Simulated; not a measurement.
# Sn⁺ in [Kr] 4d10 5s2 5p1: an all-electron calculation

Aim: the levels, the sizes of the orbitals and the parts of the energy of the tin ion Sn+.

The numbers are computed with a radial shooting solver on a logarithmic mesh, Libxc functionals (scalar-relativistic Kohn-Sham, PBE, spin-polarised, spherical densities, finite nucleus; open shells are filled with parallel spins first), except any that are marked as measured or tabulated.

### 1 The system

| Item | Value |
| --- | --- |
| element | tin (Z = 50) |
| charge | +1 |
| electrons | 49 |
| configuration | [Kr] 4d10 5s2 5p1 |
| nuclear rms radius | 4.6519 fm |

Outer shells as boxes (Hund's rule):

Sn⁺
```
[Kr] core
4d [↑↓][↑↓][↑↓][↑↓][↑↓]
5s [↑↓]
5p [↑ ][  ][  ]
```

### 2 The calculation

The run's settings:

```text
Z 50
configuration [Kr] 4d10 5s2 5p1 6s0 4f0 5d0 6p0
relativity scalar-relativistic
functional pbe,pbe
spin polarised
nucleus finite rms 4.6519 fm
c 137.035999084
```

What does the calculation give?

As calculated:

```
                        quantity                   value
                    total energy     -6176.79603 hartree
exchange-correlation share of it                  2.66 %
                            −T/E                  1.0440
          highest occupied level       5p up, -10.619 eV
    most extended occupied level  5p up, <r> = 2.89 bohr
 radius at density 0.001 e/bohr³               4.21 bohr
    maxima of the radial density                       4
         ionisation energy, NIST        14.633 (exp.) eV
```

**Reading.** 5 principal shells are occupied and 4 maxima appear in the radial density; where shells overlap, one shows as a shoulder or not at all. −T/E is 1.044: with relativity the kinetic term as defined here no longer equals −E. Minus the highest eigenvalue, 10.619 eV, is 73 % of the tabulated ionisation energy (14.633 eV); the potential of a semilocal functional falls off too fast, so its top eigenvalue is too shallow. Open shells are spherical and high-spin; term and fine-structure splittings are not resolved. Spin-orbit splitting is averaged out at the scalar-relativistic level.

**Sources of the measured values.**

From NIST: ionisation energy of Sn⁺ 14.6331 eV.

The run behind this needed 0.26 s on one thread (processor not recorded).
